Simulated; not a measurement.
# GaN: the cost of one run

Computed with an electronic-structure code (DFT PBE, scalar-relativistic, plane waves, PAW, unless a step's input says otherwise).

## Step 1: Starting point

It takes space group F-43m (No. 216, cubic). The conventional cell has a = 4.507 Å, b = 4.507 Å, c = 4.507 Å, α = 90.00°, β = 90.00°, γ = 90.00°. Ga (site symmetry -43m) is surrounded by 4 N at 1.95 Å. N (site symmetry -43m) is surrounded by 4 Ga at 1.95 Å.

Coordinates:

```cif
data_structure
_symmetry_space_group_name_H-M 'F-43m'
_symmetry_Int_Tables_number 216
_cell_length_a 4.5070
_cell_length_b 4.5070
_cell_length_c 4.5070
_cell_angle_alpha 90.000
_cell_angle_beta 90.000
_cell_angle_gamma 90.000
_cell_volume 91.55
loop_
_atom_site_label
_atom_site_type_symbol
_atom_site_symmetry_multiplicity
_atom_site_Wyckoff_symbol
_atom_site_fract_x
_atom_site_fract_y
_atom_site_fract_z
_atom_site_occupancy
Ga1 Ga 4 a 0.00000 0.00000 0.00000 1
N1 N 4 c 0.25000 0.25000 0.25000 1
```

The structure comes from the Materials Project (structure only).

## Step 2: A single atom displaced

What differs from the listed cell: atom 1 (Ga) moved by 0.38 Å.

File input.yaml:

```yaml
crystal:
  lattice:
    - [0.0, 2.2535006075, 2.2535006075]
    - [2.2535006075, 0.0, 2.2535006075]
    - [2.2535006075, 2.2535006075, 0.0]
  atoms:
    - { symbol: Ga, position: [0.0832038826, -0.0832038826, 0.0832038826] }
    - { symbol: "N", position: [0.75, 0.75, 0.75] }
basis:
  ecutwfc: 420
kpoints:
  mp_grid: { grid: [10, 10, 10] }
hamiltonian:
  xc: pbe
scf:
  occupations: { method: gaussian, width: 0.02 }
output:
  forces: true
  stress: true
  eigenvalues: true
```

**Question.** How long does this run take on 1 thread of an x86-64 CPU, shared host, and how much memory does it need?

About 2.7 s, with a peak of 0.4 GiB.
